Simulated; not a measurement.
# BiRh: what a guessed cell relaxes into, part 2 of 2

Aim: relax a trial structure of BiRh and see where it ends.

DFT PBE, scalar-relativistic, plane waves, PAW. The steps go on from the part before.

### 4 Spin check on a coarse mesh

input.yaml reads:

```yaml
crystal:
  lattice:
    - [2.6485362419, -2.6485362419, 0.0]
    - [2.6485362419, 2.6485362419, 0.0]
    - [0.0, 0.0, 23.8]
  atoms:
    - { symbol: Bi, position: [0.0, 0.5, 0.2941176471] }
    - { symbol: Rh, position: [0.5, 0.0, 0.2941176471], spin: 1.0 }
  periodic: [true, true, false]
basis:
  ecutwfc: 420
kpoints:
  mp_grid: { grid: [4, 4, 1] }
hamiltonian:
  xc: pbe
scf:
  occupations: { method: gaussian, width: 0.1 }
  lower_state_search: "off"
output:
  forces: true
  stress: true
  eigenvalues: true
  populations: true
magnetization:
  spin_polarized: true
```

Command:

```
dft run input.yaml --threads 1 --pin off --max-ram 2048MiB --backend cpu --events-out ev --progress --plain --runs-dir out
```

What it wrote, cut to the lines that bear on the results:

```text
[...]
SCF converged after 19 iterations
Magnetization: -0.0000 μB (16.0000 up, 16.0000 down)
Absolute magnetization: 0.0000 μB (∫|ρ↑−ρ↓|, with the PAW one-centre terms)
Spin contamination: 0.0000 ħ² per cell (⟨S²⟩ above its minimum at these occupations)
Per-site moments (μB) at R_I (Å): [(-2.0079069875799896e-6, 1.09252119978375), (-1.8024923514730952e-5, 1.09252119978375)]
Free energy (F): -18797.892639 eV
[...]
E sigma→0 (E₀):  -18797.883834 eV
Entropy (-TS):   -0.017609 eV (-8.805 meV/atom)
Fermi energy:    -4.725554 eV
[...]
--- Forces (eV/Å), atoms counted from 1 ---
  atom   1  Bi     0.00000000     0.00000000     0.00000000
  atom   2  Rh     0.00000000    -0.00000000     0.00000000
[...]
--- 2D stress c σ (N/m, compression-positive) ---
        0.019773      -0.000000       0.000000
       -0.000000       0.019773       0.000000
        0.000000       0.000000       0.000000
  P = ½ c Tr σ = 0.0198 N/m
--- Band table (eV; the first three rows and the last of 12) ---
  k-point 0 ↑: bands = ["-82.3672", "-50.5682", "-50.5682", "-49.8714", "-27.9175", "-27.8902", "-27.8415", "-27.8113", "-27.8113", "-16.9024", "-7.4932", "-6.7930", "-6.5564", "-5.9179", "-5.9179", "-5.7960", "-3.7920", "-3.7920", "-1.1963 (-1.1966°)", "-0.3063", "0.0577"]
[...]
  ° read free of the cell's end (the report's vacuum.weakly_bound_levels)
--- Löwdin populations: 2 sites ---
  site symbol       q [e]    m [muB]
     0     Bi     14.7926    -0.0000
     1     Rh     17.0986    -0.0000
  spilling = 0.003400 (of n_electrons = 32.000000)
```

Wall time 16 s (1 thread of Arm Neoverse V1, shared host); peak memory 0.51 GiB.

By site:

| atom | Löwdin electrons |
| --- | --- |
| Bi1 | 14.79 |
| Rh2 | 17.10 |

The same cell is solved with trial moments on Rh. The largest site moment that stays is 0.00 μB and the cell's total 0.00 μB. The workflow keeps spin only above 0.25 μB on a site, so the next run goes without spin.

### 5 Full relaxation

The end of the coarse run is the new start.

input.yaml reads:

```yaml
crystal:
  lattice:
    - [2.6485362419, -2.6485362419, 0.0]
    - [2.6485362419, 2.6485362419, 0.0]
    - [0.0, 0.0, 23.8]
  atoms:
    - { symbol: Bi, position: [0.0, 0.5, 0.2941176471] }
    - { symbol: Rh, position: [0.5, 0.0, 0.2941176471] }
  periodic: [true, true, false]
basis:
  ecutwfc: 420
kpoints:
  mp_grid: { grid: [14, 14, 1] }
hamiltonian:
  xc: pbe
scf:
  occupations: { method: gaussian, width: 0.1 }
output:
  forces: true
  stress: true
  eigenvalues: true
  write_density: true
  write_potential: true
  elf: true
  volumetric_format: npy
relax:
  adjacent_minimum: "off"
  f_tol: 0.01
  max_steps: 80
  cell: { stress_2d_tol: 0.02 }
```

Command:

```
dft run input.yaml --threads 1 --pin off --max-ram 2048MiB --backend cpu --events-out ev --progress --plain --runs-dir out
```

What it wrote:

```text
Warning: RAYON_NUM_THREADS=1 ignored (pool sized by the plan → 1); use --threads N
[... 9 set-up lines as earlier in the session ...]
Crystal: 2 atoms, lattice volume = 333.902 Å³
Basis set: ecut = 420 eV, 6511 PW (Γ), exchange–correlation on 54×54×320 points (8 copies of the dense FFT grid, shifted against one another)
Bands: 20, of which v1, the nominal top of the filled ones, is band 16 counted from 1 (15 counted from 0)
[... 1 set-up line as earlier in the session ...]
Space group: P4/mmm (ITA 123), of the structure as read, at distance tolerance 6.9e-5 Å
k-points: 36 of 196
[... 8 set-up lines as earlier in the session ...]
SCF iter   1: F=—  HF=-18797.969446 eV  |F-HF|=—  |Δ(HF+E_count)|=         —  Δρ=5.62e-3  dr2=3.79e-2  ethr=1.77e-3  ⟨swp⟩=13.3  Hψ=5898  notcnv=0
preconditioner: auto → LDOS  [metal: Δε(μ)=0.062 eV  Ē_g=6.433 eV  σ=0.100 eV  W_gap=0.31  n_scr=32 (ndim 8)  ℏωp=7.6 eV  f_vac=0.796  D(μ)=1.33/eV (n_scr^D=6)  β→1.0]
SCF iter   2: F=—  HF=-18797.974203 eV  |F-HF|=—  |Δ(HF+E_count)|=   4.76e-3  Δρ=1.82e-3  dr2=6.74e-3  ethr=1.18e-4  ⟨swp⟩=3.7  Hψ=2042  notcnv=0
SCF iter   3: F=—  HF=-18797.972745 eV  |F-HF|=—  |Δ(HF+E_count)|=   1.46e-3  Δρ=5.58e-4  dr2=1.13e-3  ethr=2.11e-5  ⟨swp⟩=3.1  Hψ=1538  notcnv=0
SCF iter   4: F=—  HF=-18797.972637 eV  |F-HF|=—  |Δ(HF+E_count)|=   1.07e-4  Δρ=1.25e-4  dr2=3.78e-5  ethr=3.54e-6  ⟨swp⟩=3.4  Hψ=1381  notcnv=0
SCF iter   5: F=—  HF=-18797.972420 eV  |F-HF|=—  |Δ(HF+E_count)|=   2.17e-4  Δρ=2.24e-5  dr2=1.59e-6  ethr=1.18e-7  ⟨swp⟩=3.8  Hψ=1663  notcnv=0
SCF iter   6: F=—  HF=-18797.972421 eV  |F-HF|=—  |Δ(HF+E_count)|=   2.79e-7  Δρ=6.20e-6  dr2=1.86e-7  ethr=4.98e-9  ⟨swp⟩=4.2  Hψ=1759  notcnv=0
SCF iter   7: F=-18797.972421 eV  HF=-18797.972421 eV  |F-HF|=1.09e-8  |Δ(HF+E_count)|=  4.47e-10  Δρ=1.30e-6  dr2=4.40e-9  ethr=3.13e-10  ⟨swp⟩=22.7  Hψ=8935  notcnv=0
SCF 1 converged in 7 iterations: F = -18797.972421 eV  dr2 = 4.40e-9
relax step   1: F+E_penalty+E_count = -18797.97242052 eV  Δ(F+E_penalty+E_count) = +0.000e0 eV  max|allowed force component| = 3.155e-30 eV/Å  Δτ_max = 0.0000 Å  P = +0.031 N/m  Ω = 333.902 Å³  fix = [c, alpha, beta]  reactions: c +0.000 N/m  (7 SCF iters, dr2 threshold 1.00e-7 eV, accepted)
Crystal: 2 atoms, lattice volume = 334.108 Å³
[... 2 set-up lines as earlier in the session ...]
iter 1 solved again at ethr=6.82e-9 eV; its pass at ethr=3.10e-3 eV (dr2=2.18e-6 eV) is discarded
SCF iter   1: F=—  HF=-18797.972421 eV  |F-HF|=—  |Δ(HF+E_count)|=         —  Δρ=1.58e-5  dr2=1.44e-6  ethr=6.82e-9  ⟨swp⟩=4.3  Hψ=5328  notcnv=0
preconditioner: auto → LDOS  [metal: Δε(μ)=0.071 eV  Ē_g=6.413 eV  σ=0.100 eV  W_gap=0.38  n_scr=32 (ndim 8)  ℏωp=7.6 eV  f_vac=0.794  D(μ)=1.38/eV (n_scr^D=6)  β→1.0]
SCF iter   2: F=—  HF=-18797.972413 eV  |F-HF|=—  |Δ(HF+E_count)|=   8.64e-6  Δρ=9.11e-6  dr2=2.34e-7  ethr=4.49e-9  ⟨swp⟩=2.9  Hψ=1159  notcnv=0
SCF iter   3: F=—  HF=-18797.972413 eV  |F-HF|=—  |Δ(HF+E_count)|=   3.87e-7  Δρ=3.04e-6  dr2=4.07e-8  ethr=7.32e-10  ⟨swp⟩=3.1  Hψ=1149  notcnv=0
SCF iter   4: F=-18797.972413 eV  HF=-18797.972413 eV  |F-HF|=2.43e-9  |Δ(HF+E_count)|=   1.97e-9  Δρ=5.03e-7  dr2=1.33e-9  ethr=7.58e-12  ⟨swp⟩=15.9  Hψ=8084  notcnv=0
SCF 2 converged in 4 iterations: F = -18797.972413 eV  dr2 = 1.33e-9
relax step   2: F+E_penalty+E_count = -18797.97241302 eV  Δ(F+E_penalty+E_count) = +7.503e-6 eV  max|allowed force component| = 1.262e-29 eV/Å  Δτ_max = 0.0000 Å  P = -0.007 N/m  Ω = 334.108 Å³  energy of the carried Pulay correction = -1.405e-5 eV  fix = [c, alpha, beta]  reactions: c +0.000 N/m  (4 SCF iters, dr2 threshold 2.43e-9 eV, accepted)
[... 1 set-up line as earlier in the session ...]
iter 1 solved again at ethr=8.04e-8 eV; its pass at ethr=3.10e-3 eV (dr2=2.57e-5 eV) is discarded
SCF iter   1: F=—  HF=-18797.972580 eV  |F-HF|=—  |Δ(HF+E_count)|=         —  Δρ=5.19e-6  dr2=3.27e-9  ethr=8.04e-8  ⟨swp⟩=7.5  Hψ=9744  notcnv=0
eigensolver tolerance schedule: the retry pair's looser diagonalisation over-reported the residual by 7870.75 of it (diagonalisation noise at 0.26 of the residual, at the tolerance the schedule requests for it); recorded, not acted on — ethr = c·dr2/N_el stays at c = 1.0e-1
preconditioner: auto → LDOS  [metal: Δε(μ)=0.070 eV  Ē_g=6.413 eV  σ=0.100 eV  W_gap=0.37  n_scr=32 (ndim 8)  ℏωp=7.6 eV  f_vac=0.794  D(μ)=1.38/eV (n_scr^D=6)  β→1.0]
SCF iter   2: F=—  HF=-18797.972428 eV  |F-HF|=—  |Δ(HF+E_count)|=   1.52e-4  Δρ=7.03e-7  dr2=8.04e-10  ethr=1.02e-11  ⟨swp⟩=6.5  Hψ=3117  notcnv=0
SCF iter   3: F=—  HF=-18797.972428 eV  |F-HF|=—  |Δ(HF+E_count)|=   2.55e-7  Δρ=2.65e-7  dr2=1.86e-10  ethr=2.51e-12  ⟨swp⟩=3.1  Hψ=1512  notcnv=0
SCF iter   4: F=—  HF=-18797.972428 eV  |F-HF|=—  |Δ(HF+E_count)|=   2.30e-7  Δρ=5.39e-8  dr2=5.23e-12  ethr=1.00e-12  ⟨swp⟩=3.3  Hψ=1135  notcnv=0
SCF iter   5: F=-18797.972428 eV  HF=-18797.972428 eV  |F-HF|=7.39e-9  |Δ(HF+E_count)|=   2.13e-8  Δρ=1.42e-8  dr2=3.17e-13  ethr=1.00e-12  ⟨swp⟩=17.5  Hψ=6244  notcnv=0
SCF 3 converged in 5 iterations: F = -18797.972428 eV  dr2 = 3.17e-13
relax step   3: F+E_penalty+E_count = -18797.97242804 eV  Δ(F+E_penalty+E_count) = -1.502e-5 eV  max|allowed force component| = 1.578e-29 eV/Å  Δτ_max = 0.0000 Å  P = -0.007 N/m  Ω = 334.108 Å³  fix = [c, alpha, beta]  reactions: c +0.000 N/m  stress off target by 7.07e-3 N/m on what of the cell is left free  SCF on the basis re-selected at this cell (its energy is not comparable with the rows above)  (5 SCF iters)
basis re-selected at this cell: Δ(F+E_penalty+E_count) = -1.502e-5 eV, ΔP = -0.000 N/m vs the last step (what re-selecting the basis moved, of the pressure what is left beyond the Pulay correction that the steps carried, after the strain that the cell walked since its last selection, with what the two solves' SCF thresholds leave and, on support functions, any second-order correction that the steps lacked; it is no measure of the basis error at this ecutwfc). This SCF's stress stands 7.07e-3 N/m from its target on what of the cell is left free (relax.cell.stress_2d_tol is 2.00e-2 N/m) and its largest allowed force component is 1.58e-29 eV/Å (relax.f_tol is 1.00e-2 eV/Å): within both
WARN: The output density's exchange-correlation potential varies sharply where the density is thin. Do not read a vacuum level from v_tot or v_xc, or from such a field of the output density. On a cell that repeats whose density bears no net charge and no dipole along the vacuum's axis use v_es (v_loc + v_h of the components); under efield.dipole_correction with no amplitude use v_es + v_field, which holds any external_charges[].barrier, or the levels of the report's work_function block, which leave it out; under a non-zero efield.amplitude the vacuum is tilted and has no level; on a cell that repeats and bears such a dipole with no correction it is tilted too, and efield.dipole_correction with no amplitude gives each side of its ramp a level where efield: is served; in a cell that repeats whose density bears a net charge (total_charge, or a fill off its count) it is curved and has none; of a slab under crystal.periodic whose density bears no net charge use v_es, which has a level on each side, short of where the two are joined; of another it falls or rises all the way out and has none; of a slab beside external_charges read slab_vacuum_level instead, which it has where they leave it neutral. The grid or the basis barely resolves most such structure, and the values can differ between equally converged runs; as a rule a tighter scf.convergence.dr2_threshold does not remove it. Where the density itself ripples (under the LDA too) a higher basis.ecutwfc lessens it. The files hold the spikes' plane waves up to the density's cutoff. Files: v_tot_of_output_density and the like, and their columns of v_z.tsv (output.write_potential); v_xc_of_output_density and the like, and their columns of v_comp_z.tsv (output.write_potential_components). Measured: with its Gaussian average of σ = 0.25 Å subtracted twice, the exchange-correlation potential is over 0.1 eV at 2 of the grid points where the equally averaged density (valence and model cores) is under 1e-3 e/Å³, and 0.100 eV at the most among them, at an averaged density of 1.7e-9 e/Å³. See output.write_potential in the manual, Limitations
SCF converged after 5 iterations
Free energy (F): -18797.972428 eV
Harris-Foulkes:  -18797.972428 eV  (|F-HF|=7.39e-9)
Internal energy: -18797.965538 eV  (E = F + TS)
E sigma→0 (E₀):  -18797.968983 eV
Entropy (-TS):   -0.006890 eV (-3.445 meV/atom)
Fermi energy:    -4.733814 eV
--- Per-component energies (eV) ---
  E_band       = -854.433372
  E_kinetic    = 878.717720
  E_local      = -38670.076370  (includes V_loc(G=0)·N_el)
  E_nonlocal   = 920.210471
  E_hartree    = 18499.872833
  E_xc         = -370.563182
  E_vxc        = -419.392481  (∫ρ·V_xc dr)
  E_paw        = -14254.506748  (= ΣΔE_a)
  E_vpaw       = -563.638871  (= ΣTr[D̂ρ^β])
  E_aug_tail   = 0.000443  (compensation charges beyond the density's cutoff)
  E_ewald      = 14198.379295
  E_smearing   = -0.006890  (= −TS)
  E_closure    = -0.000000  (closes the sum)
  Σ components = -18797.972428   (vs F -18797.972428, Δ=0.00e0)
--- Forces (eV/Å), atoms counted from 1 ---
  atom   1  Bi     0.00000000     0.00000000     0.00000000
  atom   2  Rh     0.00000000     0.00000000     0.00000000
  max |Σ_I F_I| component: 6.94e-29 eV/Å
--- 2D stress c σ (N/m, compression-positive) ---
       -0.007073      -0.000000       0.000000
        0.000000      -0.007073       0.000000
        0.000000       0.000000       0.000000
  P = ½ c Tr σ = -0.0071 N/m
--- Band table (eV; the first three rows and the last of 36) ---
  k-point 0: bands = ["-82.2115", "-50.3725", "-50.3725", "-49.7863", "-27.7689", "-27.6885", "-27.6512", "-27.6512", "-27.6413", "-16.7251", "-7.2657", "-6.6790", "-6.3514", "-5.7803", "-5.7803", "-5.6854", "-3.6123", "-3.6123", "-1.1205", "-0.2766"]
  k-point 1: bands = ["-82.2115", "-50.3732", "-50.3727", "-49.7862", "-27.7669", "-27.6859", "-27.6521", "-27.6511", "-27.6376", "-16.6778", "-7.3038", "-6.7659", "-6.5459", "-5.7812", "-5.6951", "-5.6461", "-4.0365", "-3.3342", "-0.9322", "-0.2239"]
  k-point 2: bands = ["-82.2114", "-50.3752", "-50.3731", "-49.7861", "-27.7614", "-27.6785", "-27.6547", "-27.6505", "-27.6272", "-16.5392", "-7.4720", "-6.9699", "-6.9422", "-5.7840", "-5.7477", "-5.3265", "-4.7547", "-2.6616", "-0.6620", "-0.0698"]
  k-point 35: bands = ["-82.2109", "-50.3819", "-50.3819", "-49.7848", "-27.7293", "-27.7052", "-27.6726", "-27.6726", "-27.5059", "-15.3894", "-7.4530", "-7.4530", "-6.2604", "-6.2604", "-5.7770", "-5.4917", "-4.5494", "-4.1754", "-2.5519", "1.1899"]
--- Relaxed structure (2 steps of the walk, 2 accepted, 1 SCFs on fresh bases) ---
  F+E_penalty+E_count = -18797.97242804 eV   max|allowed force component| = 1.578e-29 eV/Å   (the final SCF, on the basis selected at the relaxed cell)
  cell:  # Å, volume = 334.1082 Å³
    - [2.6493545077264797, -2.6493545077264797, 0.0]
    - [2.6493545077264797, 2.6493545077264797, 0.0]
    - [0.0, 0.0, 23.8]
  atoms:
    - { symbol: Bi, position: [0.0, 0.5, 0.2941176471] }
    - { symbol: Rh, position: [0.5, 0.0, 0.2941176471] }
```

It took 59 s on 1 thread of Arm Neoverse V1, shared host; peak memory 0.6 GiB.

The steps of the relaxation:

| step | energy from step 1 (eV/cell) | largest force component (eV/Å) | area (Å²) |
| --- | --- | --- | --- |
| 1 | 0.0000 | 0.0000 | 14.029 |
| 2 | 0.0000 | 0.0000 | 14.038 |
| 3 | 0.0000 | 0.0000 | 14.038 |

Step 1 is the start. The plane-wave basis is chosen anew at step 3, where the geometry repeats and the energy can jump.

|  | before | after |
| --- | --- | --- |
| a (Å) | 3.746 | 3.747 |
| b (Å) | 3.746 | 3.747 |
| γ (°) | 90.0 | 90.0 |
| area (Å²/atom) | 7.01 | 7.02 |
| thickness between outermost nuclei (Å) | 0.00 | 0.00 |
| shortest distance (Å) | 2.649 | 2.649 |
| layer group | p4/mmm (No. 61) | p4/mmm (No. 61) |

Density in a lattice plane of the grid's cell (edges 3.75 and 3.75 Å, at 0.294 of the third edge), which holds Bi and Rh.

Ten even steps from ' ' (0.14 e/Å³) to '@' (14.66 e/Å³):
```
              ..::==**%%%%%%**==::..            
                ..--==******==--..              
                ....::------::....              
                    ..........                  
                                                
......                                      ....
::::::..                                  ..::::
==----::..                              ..::----
++====--::..                          ..::--====
++++==--::..                          ..::--==++
++====--::..                          ..::--====
==----::..                              ..::----
::::::..                                  ..::::
......                                      ....
                                                
                    ..........                  
                ....::------::....              
                ..--==******==--..              
              ..::==**%%%%%%**==::..            
              ..--++##@@@@@@##++--..            
```
Columns run along the first of these edges and rows up along the second, over one cell in 24 and 20 even steps from the bottom left corner. Atoms in the plane (fractional): Bi at (1.00, 0.50), Rh at (0.50, 1.00).

ELF in the same plane.

Ten even steps from ' ' (0.09) to '@' (0.78):
```
........::::==**##@@@@@@@@@@@@@@##**==::::......
::::::::::::::==**##%%@@@@@@%%##**==::::::::::::
----------::::::--++##%%%%%%##++--::::::--------
--======----::::::--++**##**++--::::::----======
============--::::::--======--::::::--==========
--============--::::::::::::::::::--============
..::::--========--::::......::::--========--::::
    ..::--======----::......::----======--::..  
..    ..--======----::......::----======--..    
::      ::======----::......::----======::      
..    ..--======----::......::----======--..    
    ..::--======----::......::----======--::..  
..::::--========--::::......::::--========--::::
--============--::::::::::::::::::--============
============--::::::--======--::::::--==========
--======----::::::--++**##**++--::::::----======
----------::::::--++##%%%%%%##++--::::::--------
::::::::::::::==**##%%@@@@@@%%##**==::::::::::::
........::::==**##@@@@@@@@@@@@@@##**==::::......
........::::==**%%@@@@@@@@@@@@@@%%**==::::......
```
Columns run along the first of these edges and rows up along the second, over one cell in 24 and 20 even steps from the bottom left corner. Atoms in the plane (fractional): Bi at (1.00, 0.50), Rh at (0.50, 1.00).

Both are smooth fields of the valence electrons: close to the nuclei they are not physical.

### 6 Variant: dispersion d4, occupations.method tetrahedron, width left out

input.yaml, as its differences from that of step 5:

```diff
@@ -15,12 +15,9 @@
   xc: pbe
+  dispersion: d4
 scf:
-  occupations: { method: gaussian, width: 0.1 }
+  occupations: { method: tetrahedron }
 output:
   forces: true
+  eigenvalues: true
   stress: true
-  eigenvalues: true
-  write_density: true
-  write_potential: true
-  elf: true
-  volumetric_format: npy
 relax:
```

Command:

```
dft run input.yaml --threads 1 --pin off --max-ram 2048MiB --backend cpu --events-out ev --progress --plain --runs-dir out
```

What it wrote, cut to the lines that bear on the results:

```text
Warning: relax: with tetrahedron occupations the Hellmann–Feynman forces and the energy need not agree along the walk (scf.occupations.method in the input reference, under Limitations); prefer a smearing scheme for the relaxation and re-run the relaxed geometry with tetrahedron [...]
Warning: output.forces, output.stress, relax.cell or npt_langevin: where a Kohn–Sham band that disperses or a degenerate level is filled in part under the method tetrahedron, the forces or the stress that this run publishes need not agree with its energy (scf.occupations.method in the [...]
Warning: RAYON_NUM_THREADS=1 ignored (pool sized by the plan → 1); use --threads N
[...]
[... 4 set-up lines as earlier in the session ...]
[...]
Crystal: 2 atoms, lattice volume = 333.902 Å³
Basis set: ecut = 420 eV, 6511 PW (Γ), exchange–correlation on 54×54×320 points (8 copies of the dense FFT grid, shifted against one another)
[...]
Stability not checked: this state was not tested for a lower state beside it, because cold or Methfessel-Paxton smearing, or corrected tetrahedra, fill the levels in a way that the test cannot read (fill_not_monotonic; see scf.lower_state_search)
Free energy (F): -18798.459506 eV
[...]
E sigma→0 (E₀):  -18798.459506 eV
Entropy (-TS):   -0.000191 eV (-0.095 meV/atom)
Fermi energy:    -4.688532 eV
[...]
--- Forces (eV/Å), atoms counted from 1 ---
  atom   1  Bi    -0.00000000    -0.00000000     0.00000000
  atom   2  Rh     0.00000000     0.00000000     0.00000000
[...]
--- 2D stress c σ (N/m, compression-positive) ---
        0.002358       0.000000       0.000000
       -0.000000       0.002358       0.000000
        0.000000       0.000000       0.000000
  P = ½ c Tr σ = 0.0024 N/m
--- Band table (eV; the first three rows and the last of 36) ---
[... band rows left out ...]
[...]
--- Relaxed structure (3 steps of the walk, 3 accepted, 1 SCFs on fresh bases) ---
  F+E_penalty+E_count = -18798.45950603 eV   max|allowed force component| = 5.542e-25 eV/Å   (the final SCF, on the basis selected at the relaxed cell)
  cell:  # Å, volume = 328.7655 Å³
    - [2.628086582120184, -2.628086582120184, 0.0]
    - [2.628086582120184, 2.628086582120184, 0.0]
    - [0.0, 0.0, 23.8]
  atoms:
    - { symbol: Bi, position: [0.0, 0.49999999999999994, 0.2941176471] }
    - { symbol: Rh, position: [0.49999999999999994, 0.0, 0.2941176471] }
```

Run time: 69 s. Hardware: 1 thread of Arm Neoverse V1, shared host; peak memory 0.59 GiB.

| run | ending | energy change | gap (eV) | force (eV/Å) | cycles | time |
| --- | --- | --- | --- | --- | --- | --- |
| step 5 | converged | 0 | 0.00 | 0.00 | - | 59 s |
| variant | converged | -245.3 meV/atom (σ→0) (offset of the dispersion model) | 0.00 | 0.00 | 33 | 69 s |

Changing the dispersion term and smearing moves the energy by -245.3 meV/atom (σ→0 values), and the final volume goes from 334.11 to 328.77 Å³.

### 7 Summary of results

What follows sums up all 2 parts. Changes of volume or cell count from the first structure of part 1.

| quantity | value |
| --- | --- |
| symmetry at the end (tolerance 0.05 Å) | layer group p4/mmm (No. 61) |
| relaxed cell | a = 3.747 Å, b = 3.747 Å, γ = 90.0° |
| area | 7.02 Å²/atom |
| thickness between outermost nuclei | 0.00 Å |
| energy over the elements | +0.73 eV/atom |
| gap on the mesh | none (metal) |

The layer group p4/mmm (No. 61) is kept, and the area per atom shrinks by 38.5 % from the first guess. The formation energy is positive, so the separate elements lie lower. No finished test with a distortion of lower symmetry is shown, so the end may be a saddle point. Spin-orbit coupling is left out for Bi. Other magnetic orders were not searched. The last relaxation has no spin, and with this many d or unpaired electrons a magnetic state may lie lower.
